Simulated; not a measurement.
# Be2H2 (singlet): one geometry, many settings at angle Be2–Be1–H3 = 85.0°

Aim: run Be2H2 (singlet) at one geometry under a spread of methods and options, and see what each costs and gives.

Computed with an electronic-structure code, Gaussian basis. Level: the settings change from run to run.

22 further runs of the same task are left out: 12 for a known fault of the program, 4 that didn't finish, 6 set aside as unsound or not needed.

### Step 1. The geometry

The geometry derives from a PBE0/def2-TZVP stationary point (not a proven minimum). One angle is set to the value named; bond lengths are kept.

4 atoms, charge 0, spin multiplicity 1.

Atoms are counted from 1 here; the program's logs count them from 0.

Bond lengths: Be1–H3 1.348 Å, Be2–H4 1.348 Å.

### Step 2. CISD/cc-pVDZ

Input file in.yaml:

```yaml
crystal:
  periodic: [false, false, false]
  atoms:
    - {symbol: Be, position_ang: [-0.876091, 0.000000, 0.711214]}
    - {symbol: Be, position_ang: [0.676217, 0.000000, -0.711214]}
    - {symbol: H, position_ang: [0.117403, 0.000000, 1.621584]}
    - {symbol: H, position_ang: [1.669711, 0.000000, -1.621584]}
basis:
  gaussian: {orbitals: cc-pVDZ}
correlation: {active_space: {ras: {orbitals: [3, 0, 33], electrons: 6, max_holes: 2, max_particles: 2}, fixed_orbitals: true}}
scf: {lower_state_search: light}
output: {forces: true}
```

On the command line:

```console
dft run in.yaml --threads 1 --pin off --events-out ev --progress --plain --max-ram 2393MiB
```

What it wrote:

```text
Functional definition: HF
  name "HF"
  cite "Fock, Z. Phys. 61, 126 (1930) doi:10.1007/BF01340294"
  parent pbe
  exchange = exact_x
  correlation = 0
345 factors; integrals over basis functions are off by at most 1.1e-3 eV
mean field evaluation 1: about -823.8251 eV, gradient 1.0e1 eV
mean field evaluation 2: about -823.8918 eV, gradient 1.0e1 eV
mean field evaluation 4: about -824.8999 eV, gradient 7.0e-1 eV
mean field evaluation 8: about -824.9058 eV, gradient 7.0e-3 eV
mean field -824.90580666 eV, -30.3147292537 hartree, gradient 1.8e-6 eV, S^2 0.000000; 0 other end points of the search recorded, 0 dependent functions left out
reference -824.90580666 eV, -30.3147292537 hartree; 5, 5 occupied and 33, 33 virtual orbitals, 345 factors
state -827.76350398 eV, -30.4197476929 hartree
the calculation of the forces begins
Total energy: -827.76350398 eV, -30.4197476929 hartree
Atom 0 at    -0.876091     0.000000     0.711214 Å, force     1.333802     0.000000    -0.724166 eV/Å
Atom 1 at     0.676217     0.000000    -0.711214 Å, force    -1.201054     0.000000    -0.965123 eV/Å
Atom 2 at     0.117403     0.000000     1.621584 Å, force    -0.420848    -0.000000     1.384532 eV/Å
Atom 3 at     1.669711     0.000000    -1.621584 Å, force     0.288100    -0.000000     0.304757 eV/Å
Dipole moment:    -0.373951    -0.000000     0.312659 e Å
```

Run time: 0.72 s. Hardware: 1 thread of INTEL XEON PLATINUM 8581C at 2.10GHz, shared host.

From the report: 7,588 determinants.

### Step 3. CCSD on RHF/6-31G

Input file in.yaml:

```yaml
crystal:
  periodic: [false, false, false]
  atoms:
    - {symbol: Be, position_ang: [-0.876091, 0.000000, 0.711214]}
    - {symbol: Be, position_ang: [0.676217, 0.000000, -0.711214]}
    - {symbol: H, position_ang: [0.117403, 0.000000, 1.621584]}
    - {symbol: H, position_ang: [1.669711, 0.000000, -1.621584]}
basis:
  gaussian: {orbitals: 6-31G}
magnetization: {spin_polarized: false}
correlation: {method: ccsd, electrons: all}
scf: {lower_state_search: full}
output: {forces: true}
```

Same command.

What it wrote:

```text
Functional definition: HF
  name "HF"
  cite "Fock, Z. Phys. 61, 126 (1930) doi:10.1007/BF01340294"
  parent pbe
  exchange = exact_x
  correlation = 0
314 factors; integrals over basis functions are off by at most 2.1e-4 eV
mean field evaluation 1: about -823.5489 eV, gradient 1.0e1 eV
mean field evaluation 2: about -823.5411 eV, gradient 1.0e1 eV
mean field evaluation 4: about -824.5377 eV, gradient 6.7e-1 eV
mean field evaluation 8: about -824.5452 eV, gradient 3.7e-3 eV
mean field evaluation 16: about -824.5597 eV, gradient 2.1e-1 eV
mean field -824.54520438 eV, -30.3014773640 hartree, gradient 1.9e-6 eV, S^2 0.000000; 0 other end points of the search recorded, 0 dependent functions left out; unrestricted orbitals would lower it
reference -824.54520438 eV, -30.3014773640 hartree; 5, 5 occupied and 17, 17 virtual orbitals, 314 factors
second order -1.37017541 eV of doubles, -0.00000000 eV of singles
cycle   1  -1.74028213 eV  change   -3.7e-1 eV  update   6.4e-2
cycle   2  -1.95703991 eV  change   -2.2e-1 eV  update   3.2e-2
cycle   3  -1.96952239 eV  change   -1.2e-2 eV  update   1.2e-2
cycle   4  -1.97258333 eV  change   -3.1e-3 eV  update   5.4e-3
cycle   5  -1.97445111 eV  change   -1.9e-3 eV  update   3.5e-3
cycle   6  -1.97399924 eV  change    4.5e-4 eV  update   2.0e-3
cycle   7  -1.97438383 eV  change   -3.8e-4 eV  update   1.0e-3
cycle   8  -1.97474021 eV  change   -3.6e-4 eV  update   3.7e-4
cycle   9  -1.97453688 eV  change    2.0e-4 eV  update   1.3e-4
cycle  10  -1.97455765 eV  change   -2.1e-5 eV  update   4.9e-5
cycle  11  -1.97454968 eV  change    8.0e-6 eV  update   2.2e-5
cycle  12  -1.97456074 eV  change   -1.1e-5 eV  update   9.0e-6
cycle  13  -1.97455801 eV  change    2.7e-6 eV  update   3.7e-6
cycle  14  -1.97455549 eV  change    2.5e-6 eV  update   1.3e-6
the calculation of the forces begins
Total energy: -826.51975986 eV, -30.3740409398 hartree
Atom 0 at    -0.876091     0.000000     0.711214 Å, force     1.120387     0.000000    -0.800847 eV/Å
Atom 1 at     0.676217     0.000000    -0.711214 Å, force    -1.310536     0.000000    -0.936032 eV/Å
Atom 2 at     0.117403     0.000000     1.621584 Å, force    -0.284928    -0.000000     1.592625 eV/Å
Atom 3 at     1.669711     0.000000    -1.621584 Å, force     0.475076     0.000000     0.144254 eV/Å
Dipole moment:    -0.333554    -0.000000     0.289115 e Å
```

Run time: 0.27 s. Hardware: 1 thread of INTEL XEON PLATINUM 8581C at 2.10GHz, shared host.

From the report: correlation -1.9746 eV; T1 0.018; largest double amplitude 0.09.

### Step 4. CCSDT(Q) on RHF/6-31G

Changes to in.yaml since step 3:

```diff
@@ -10,4 +10,2 @@
 magnetization: {spin_polarized: false}
-correlation: {method: ccsd, electrons: all}
-scf: {lower_state_search: full}
-output: {forces: true}
+correlation: {method: ccsdt_q, electrons: valence}
```

Same command.

What it wrote:

```text
Functional definition: HF
  name "HF"
  cite "Fock, Z. Phys. 61, 126 (1930) doi:10.1007/BF01340294"
  parent pbe
  exchange = exact_x
  correlation = 0
503 factors; integrals over basis functions are off by at most 1.6e-7 eV
mean field evaluation 1: about -823.5489 eV, gradient 1.0e1 eV
mean field evaluation 2: about -823.5411 eV, gradient 1.0e1 eV
mean field evaluation 4: about -824.5378 eV, gradient 6.7e-1 eV
mean field evaluation 8: about -824.5452 eV, gradient 3.7e-3 eV
mean field evaluation 16: about -824.5597 eV, gradient 2.1e-1 eV
mean field -824.54521246 eV, -30.3014776609 hartree, gradient 1.9e-6 eV, S^2 0.000000; 0 other end points of the search recorded, 0 dependent functions left out; unrestricted orbitals would lower it
reference -824.54521246 eV, -30.3014776609 hartree; 5, 5 occupied and 17, 17 virtual orbitals, 503 factors
second order -1.37021858 eV of doubles, -0.00000000 eV of singles
cycle   1  -1.74031424 eV  change   -3.7e-1 eV  update   6.5e-2
cycle   2  -1.99492400 eV  change   -2.5e-1 eV  update   3.5e-2
cycle   3  -2.01643000 eV  change   -2.2e-2 eV  update   1.4e-2
cycle   4  -2.02257323 eV  change   -6.1e-3 eV  update   7.2e-3
cycle   5  -2.02478492 eV  change   -2.2e-3 eV  update   4.4e-3
cycle   6  -2.02505762 eV  change   -2.7e-4 eV  update   2.7e-3
cycle   7  -2.02549511 eV  change   -4.4e-4 eV  update   1.5e-3
cycle   8  -2.02602991 eV  change   -5.3e-4 eV  update   6.7e-4
cycle   9  -2.02577640 eV  change    2.5e-4 eV  update   3.1e-4
cycle  10  -2.02563015 eV  change    1.5e-4 eV  update   1.4e-4
cycle  11  -2.02562668 eV  change    3.5e-6 eV  update   6.4e-5
cycle  12  -2.02564594 eV  change   -1.9e-5 eV  update   3.3e-5
cycle  13  -2.02567031 eV  change   -2.4e-5 eV  update   1.6e-5
cycle  14  -2.02566958 eV  change    7.3e-7 eV  update   8.0e-6
cycle  15  -2.02566363 eV  change    6.0e-6 eV  update   3.9e-6
cycle  16  -2.02566209 eV  change    1.5e-6 eV  update   1.9e-6
cycle  17  -2.02566156 eV  change    5.3e-7 eV  update   1.0e-6
perturbative correction -0.00138427 eV, -0.0000508711 hartree
Total energy: -826.57225829 eV, -30.3759702213 hartree
```

It took 0.69 s on 1 thread of INTEL XEON PLATINUM 8581C at 2.10GHz, shared host.

From the report: correlation -2.0270 eV; T1 0.020; largest double amplitude 0.10.

### Step 5. BCCD(T) on UHF/6-31G

Changes to in.yaml since step 4:

```diff
@@ -9,3 +9,4 @@
   gaussian: {orbitals: 6-31G}
-magnetization: {spin_polarized: false}
-correlation: {method: ccsdt_q, electrons: valence}
+magnetization: {spin_polarized: true, initial_magnetization: 0}
+correlation: {method: bccd_t, electrons: valence}
+output: {forces: true}
```

Same command.

What it wrote:

```text
Functional definition: HF
  name "HF"
  cite "Fock, Z. Phys. 61, 126 (1930) doi:10.1007/BF01340294"
  parent pbe
  exchange = exact_x
  correlation = 0
314 factors; integrals over basis functions are off by at most 2.1e-4 eV
mean field evaluation 1: about -823.5489 eV, gradient 7.2e0 eV
mean field evaluation 2: about -823.5411 eV, gradient 7.1e0 eV
mean field evaluation 4: about -824.5377 eV, gradient 4.8e-1 eV
mean field evaluation 8: about -824.5452 eV, gradient 5.1e-3 eV
mean field evaluation 16: about -824.6067 eV, gradient 9.6e-2 eV
mean field evaluation 32: about -824.5452 eV, gradient 7.9e-4 eV
mean field evaluation 64: about -824.5880 eV, gradient 3.9e-1 eV
mean field evaluation 96: about -823.5540 eV, gradient 7.4e-3 eV
mean field evaluation 128: about -824.6080 eV, gradient 1.5e-2 eV
mean field evaluation 160: about -822.1400 eV, gradient 6.5e0 eV
mean field evaluation 192: about -822.6539 eV, gradient 2.0e-3 eV
mean field evaluation 224: about -823.5540 eV, gradient 4.8e-4 eV
mean field -824.60804411 eV, -30.3037866816 hartree, gradient 3.3e-6 eV, S^2 0.357953; 8 other end points of the search recorded, 0 dependent functions left out
determinant -824.60804411 eV, -30.3037866816 hartree, with singles and doubles -826.47603811 eV, -30.3724341950 hartree
determinant -823.55396633 eV, -30.2650500376 hartree, with singles and doubles -825.29122243 eV, -30.3288930217 hartree
determinant -822.65388345 eV, -30.2319726021 hartree, with singles and doubles -824.58417349 eV, -30.3029094526 hartree
reference -824.60804411 eV, -30.3037866816 hartree; 5, 5 occupied and 17, 17 virtual orbitals, 314 factors
second order -1.22341325 eV of doubles, -0.00000000 eV of singles
cycle   1  -1.91344278 eV  change   -1.0e-1 eV  update   3.0e-2
cycle   2  -1.90091730 eV  change    1.3e-2 eV  update   1.6e-2
cycle   3  -1.90156094 eV  change   -6.4e-4 eV  update   1.2e-2
cycle   4  -1.90843260 eV  change   -6.9e-3 eV  update   9.2e-3
cycle   5  -1.91440462 eV  change   -6.0e-3 eV  update   6.2e-3
cycle   6  -1.91479230 eV  change   -3.9e-4 eV  update   3.7e-3
cycle   7  -1.91129381 eV  change    3.5e-3 eV  update   1.9e-3
cycle   8  -1.91110815 eV  change    1.9e-4 eV  update   6.6e-4
cycle   9  -1.91072920 eV  change    3.8e-4 eV  update   3.0e-4
cycle  10  -1.91070707 eV  change    2.2e-5 eV  update   1.1e-4
cycle  11  -1.91070963 eV  change   -2.6e-6 eV  update   4.2e-5
cycle  12  -1.91067649 eV  change    3.3e-5 eV  update   1.6e-5
cycle  13  -1.91069021 eV  change   -1.4e-5 eV  update   7.1e-6
cycle  14  -1.91068582 eV  change    4.4e-6 eV  update   3.7e-6
cycle  15  -1.91068551 eV  change    3.1e-7 eV  update   1.7e-6
cycle  16  -1.91068569 eV  change   -1.9e-7 eV  update   1.0e-6
cycle  17  -1.91068578 eV  change   -8.7e-8 eV  update   5.7e-7
cycle  18  -1.91068576 eV  change    2.2e-8 eV  update   3.8e-7
perturbative correction -0.03506946 eV, -0.0012887789 hartree
the calculation of the forces begins
Total energy: -826.55379933 eV, -30.3752918670 hartree
Atom 0 at    -0.876091     0.000000     0.711214 Å, force     1.085930     0.000000    -0.796435 eV/Å
Atom 1 at     0.676217     0.000000    -0.711214 Å, force    -1.305515     0.000000    -0.927194 eV/Å
Atom 2 at     0.117403     0.000000     1.621584 Å, force    -0.264664     0.000000     1.586235 eV/Å
Atom 3 at     1.669711     0.000000    -1.621584 Å, force     0.484249    -0.000000     0.137394 eV/Å
Dipole moment:    -0.327711    -0.000000     0.288119 e Å
```

Wall time 1.1 s (1 thread of INTEL XEON PLATINUM 8581C at 2.10GHz, shared host).

From the report: ⟨S²⟩ of the determinant 0.358 (pure singlet: 0.00); correlation -1.9458 eV; largest double amplitude 0.09.

### Step 6. CCSDT(Q)/B on RHF/6-31G

Changes to in.yaml since step 5:

```diff
@@ -9,4 +9,5 @@
   gaussian: {orbitals: 6-31G}
-magnetization: {spin_polarized: true, initial_magnetization: 0}
-correlation: {method: bccd_t, electrons: valence}
+magnetization: {spin_polarized: false}
+correlation: {method: ccsdt_q_b, electrons: outside_noble_gas}
+accuracy: high
 output: {forces: true}
```

The command is unchanged.

What it wrote:

```text
Functional definition: HF
  name "HF"
  cite "Fock, Z. Phys. 61, 126 (1930) doi:10.1007/BF01340294"
  parent pbe
  exchange = exact_x
  correlation = 0
532 factors; integrals over basis functions are off by at most 2.3e-9 eV
mean field evaluation 1: about -823.5489 eV, gradient 1.0e1 eV
mean field evaluation 2: about -823.5411 eV, gradient 1.0e1 eV
mean field evaluation 4: about -824.5378 eV, gradient 6.7e-1 eV
mean field evaluation 8: about -824.5452 eV, gradient 3.7e-3 eV
mean field evaluation 16: about -824.4134 eV, gradient 3.5e0 eV
mean field -824.54521246 eV, -30.3014776610 hartree, gradient 2.4e-8 eV, S^2 0.000000; 0 other end points of the search recorded, 0 dependent functions left out; unrestricted orbitals would lower it
2 core orbitals not correlated: weight in the atoms' cores, before any rotation towards them, 1.000 or more for the frozen orbitals, at most 0.000 for the correlated occupied ones
reference -824.54521246 eV, -30.3014776610 hartree; 3, 3 occupied and 17, 17 virtual orbitals, 532 factors
second order -1.32217039 eV of doubles, -0.00000000 eV of singles
cycle   1  -1.69306767 eV  change   -3.7e-1 eV  update   6.6e-2
cycle   2  -1.94651007 eV  change   -2.5e-1 eV  update   3.5e-2
cycle   3  -1.96881630 eV  change   -2.2e-2 eV  update   1.3e-2
cycle   4  -1.97481136 eV  change   -6.0e-3 eV  update   7.2e-3
cycle   5  -1.97689398 eV  change   -2.1e-3 eV  update   4.4e-3
cycle   6  -1.97715887 eV  change   -2.6e-4 eV  update   2.7e-3
cycle   7  -1.97764722 eV  change   -4.9e-4 eV  update   1.5e-3
cycle   8  -1.97814853 eV  change   -5.0e-4 eV  update   6.6e-4
cycle   9  -1.97789174 eV  change    2.6e-4 eV  update   3.1e-4
cycle  10  -1.97774869 eV  change    1.4e-4 eV  update   1.3e-4
cycle  11  -1.97774386 eV  change    4.8e-6 eV  update   6.3e-5
cycle  12  -1.97776226 eV  change   -1.8e-5 eV  update   3.2e-5
cycle  13  -1.97778614 eV  change   -2.4e-5 eV  update   1.6e-5
cycle  14  -1.97778457 eV  change    1.6e-6 eV  update   7.8e-6
cycle  15  -1.97777884 eV  change    5.7e-6 eV  update   3.8e-6
cycle  16  -1.97777744 eV  change    1.4e-6 eV  update   1.8e-6
cycle  17  -1.97777697 eV  change    4.8e-7 eV  update   9.9e-7
cycle  18  -1.97777725 eV  change   -2.8e-7 eV  update   4.5e-7
cycle  19  -1.97777734 eV  change   -9.4e-8 eV  update   1.8e-7
cycle  20  -1.97777733 eV  change    1.4e-8 eV  update   9.0e-8
cycle  21  -1.97777730 eV  change    3.1e-8 eV  update   5.8e-8
cycle  22  -1.97777731 eV  change   -1.4e-8 eV  update   4.0e-8
cycle  23  -1.97777730 eV  change    1.1e-8 eV  update   3.4e-8
cycle  24  -1.97777730 eV  change   -2.5e-9 eV  update   3.0e-8
cycle  25  -1.97777731 eV  change   -9.1e-9 eV  update   2.8e-8
cycle  26  -1.97777732 eV  change   -3.2e-9 eV  update   1.4e-8
cycle  27  -1.97777732 eV  change   -2.4e-9 eV  update   8.5e-9
cycle  28  -1.97777732 eV  change  -9.9e-10 eV  update   5.1e-9
cycle  29  -1.97777732 eV  change  -8.4e-10 eV  update   3.4e-9
cycle  30  -1.97777732 eV  change  -7.2e-10 eV  update   1.9e-9
cycle  31  -1.97777732 eV  change  -7.6e-10 eV  update  9.8e-10
cycle  32  -1.97777732 eV  change  -3.7e-10 eV  update  4.7e-10
perturbative correction -0.00129510 eV, -0.0000475940 hartree
the calculation of the forces begins
Total energy: -826.52428488 eV, -30.3742072310 hartree
Atom 0 at    -0.876091     0.000000     0.711214 Å, force     1.055803     0.000000    -0.787601 eV/Å
Atom 1 at     0.676217     0.000000    -0.711214 Å, force    -1.298148     0.000000    -0.927811 eV/Å
Atom 2 at     0.117403     0.000000     1.621584 Å, force    -0.251138     0.000000     1.584837 eV/Å
Atom 3 at     1.669711     0.000000    -1.621584 Å, force     0.493483    -0.000000     0.130576 eV/Å
Dipole moment:    -0.323953     0.000000     0.287376 e Å
```

Run time: 2.1 s. Hardware: 1 thread of INTEL XEON PLATINUM 8581C at 2.10GHz, shared host.

From the report: correlation -1.9791 eV; T1 0.025; largest double amplitude 0.10.

### Step 7. CCSDT(Q) on RHF/def2-TZVP

Changes to in.yaml since step 6:

```diff
@@ -8,6 +8,5 @@
 basis:
-  gaussian: {orbitals: 6-31G}
+  gaussian: {orbitals: def2-TZVP}
 magnetization: {spin_polarized: false}
-correlation: {method: ccsdt_q_b, electrons: outside_noble_gas}
-accuracy: high
-output: {forces: true}
+correlation: {method: ccsdt_q, electrons: outside_noble_gas}
+scf: {lower_state_search: off}
```

The command is unchanged.

What it wrote:

```text
Functional definition: HF
  name "HF"
  cite "Fock, Z. Phys. 61, 126 (1930) doi:10.1007/BF01340294"
  parent pbe
  exchange = exact_x
  correlation = 0
these checks for a lower state are left out or cut short: stability, starts, cluster_reference, orbital_swaps, neighbouring_geometries, increment
772 factors; integrals over basis functions are off by at most 2.3e-7 eV
mean field evaluation 1: about -823.9612 eV, gradient 1.1e1 eV
mean field evaluation 2: about -823.9666 eV, gradient 1.1e1 eV
mean field evaluation 4: about -824.9810 eV, gradient 7.3e-1 eV
mean field evaluation 8: about -824.9897 eV, gradient 3.9e-3 eV
mean field -824.98973344 eV, -30.3178135058 hartree, gradient 6.9e-6 eV, S^2 0.000000; 0 other end points of the search recorded, 0 dependent functions left out
2 core orbitals not correlated: weight in the atoms' cores, before any rotation towards them, 1.000 or more for the frozen orbitals, at most 0.000 for the correlated occupied ones
reference -824.98973344 eV, -30.3178135058 hartree; 3, 3 occupied and 45, 45 virtual orbitals, 772 factors
second order -2.23458989 eV of doubles, -0.00000000 eV of singles
cycle   1  -2.74462899 eV  change   -5.1e-1 eV  update   6.9e-2
cycle   2  -3.03998571 eV  change   -3.0e-1 eV  update   3.3e-2
cycle   3  -3.05699456 eV  change   -1.7e-2 eV  update   1.3e-2
cycle   4  -3.06460660 eV  change   -7.6e-3 eV  update   7.4e-3
cycle   5  -3.06599567 eV  change   -1.4e-3 eV  update   4.2e-3
cycle   6  -3.06534685 eV  change    6.5e-4 eV  update   2.9e-3
cycle   7  -3.06561712 eV  change   -2.7e-4 eV  update   1.6e-3
cycle   8  -3.06666872 eV  change   -1.1e-3 eV  update   8.6e-4
cycle   9  -3.06656982 eV  change    9.9e-5 eV  update   3.8e-4
cycle  10  -3.06633788 eV  change    2.3e-4 eV  update   1.6e-4
cycle  11  -3.06633946 eV  change   -1.6e-6 eV  update   7.3e-5
cycle  12  -3.06637554 eV  change   -3.6e-5 eV  update   3.7e-5
cycle  13  -3.06640985 eV  change   -3.4e-5 eV  update   1.5e-5
cycle  14  -3.06641660 eV  change   -6.8e-6 eV  update   7.2e-6
cycle  15  -3.06641402 eV  change    2.6e-6 eV  update   3.8e-6
cycle  16  -3.06641198 eV  change    2.0e-6 eV  update   2.0e-6
cycle  17  -3.06641113 eV  change    8.5e-7 eV  update   1.1e-6
cycle  18  -3.06641121 eV  change   -7.6e-8 eV  update   5.2e-7
perturbative correction -0.00223333 eV, -0.0000820735 hartree
Total energy: -828.05837798 eV, -30.4305841128 hartree
Checks for a lower state left out: stability, starts, cluster_reference, orbital_swaps, neighbouring_geometries, increment
```

Run time: 3.3 s. Hardware: 1 thread of INTEL XEON PLATINUM 8581C at 2.10GHz, shared host.

From the report: correlation -3.0686 eV; T1 0.021; largest double amplitude 0.08.

### Step 8. NEVPT4(SD)(6,4)/6-31G*

Changes to in.yaml since step 7:

```diff
@@ -8,5 +8,5 @@
 basis:
-  gaussian: {orbitals: def2-TZVP}
-magnetization: {spin_polarized: false}
-correlation: {method: ccsdt_q, electrons: outside_noble_gas}
-scf: {lower_state_search: off}
+  gaussian: {orbitals: "6-31G*", point_charges: [{charge: 1.00, position_ang: [4.731, -0.021, 0.400]}]}
+hamiltonian: {pseudopotentials: {relativity: scalar}}
+correlation: {method: fic_nevpt4_sd, electrons: outside_noble_gas, active_space: {window: {electrons: 6, orbitals: 4}}}
+accuracy: high
```

The command is unchanged.

What it wrote:

```text
Functional definition: HF
  name "HF"
  cite "Fock, Z. Phys. 61, 126 (1930) doi:10.1007/BF01340294"
  parent pbe
  exchange = exact_x
  correlation = 0
680 factors; integrals over basis functions are off by at most 2.7e-9 eV
mean field evaluation 1: about -824.0892 eV, gradient 1.1e1 eV
mean field evaluation 2: about -824.0906 eV, gradient 1.1e1 eV
mean field evaluation 4: about -825.1366 eV, gradient 7.3e-1 eV
mean field evaluation 8: about -825.1439 eV, gradient 2.5e-3 eV
mean field -825.14385300 eV, -30.3234772952 hartree, gradient 4.7e-8 eV, S^2 0.000000; 0 other end points of the search recorded, 0 dependent functions left out; unrestricted orbitals would lower it
reference -825.14385300 eV, -30.3234772952 hartree; 5, 5 occupied and 29, 29 virtual orbitals, 680 factors
state -825.58857285 eV, -30.3398204483 hartree
state -825.58857285 eV, -30.3398204483 hartree; corrected -827.44128868 eV, -30.4079064993 hartree
Total energy: -827.44128868 eV, -30.4079064993 hartree
Relativity: scalar
```

Run time: 0.48 s. Hardware: 1 thread of INTEL XEON PLATINUM 8581C at 2.10GHz, shared host.

From the report: 16 determinants; active occupations 2.00, 2.00, 1.93, 0.07.

[end of part 1 of 2]

Hardware for the timed runs behind this: one thread of Intel Xeon Platinum 8581C. The machines were shared with other jobs. The program was a development build.
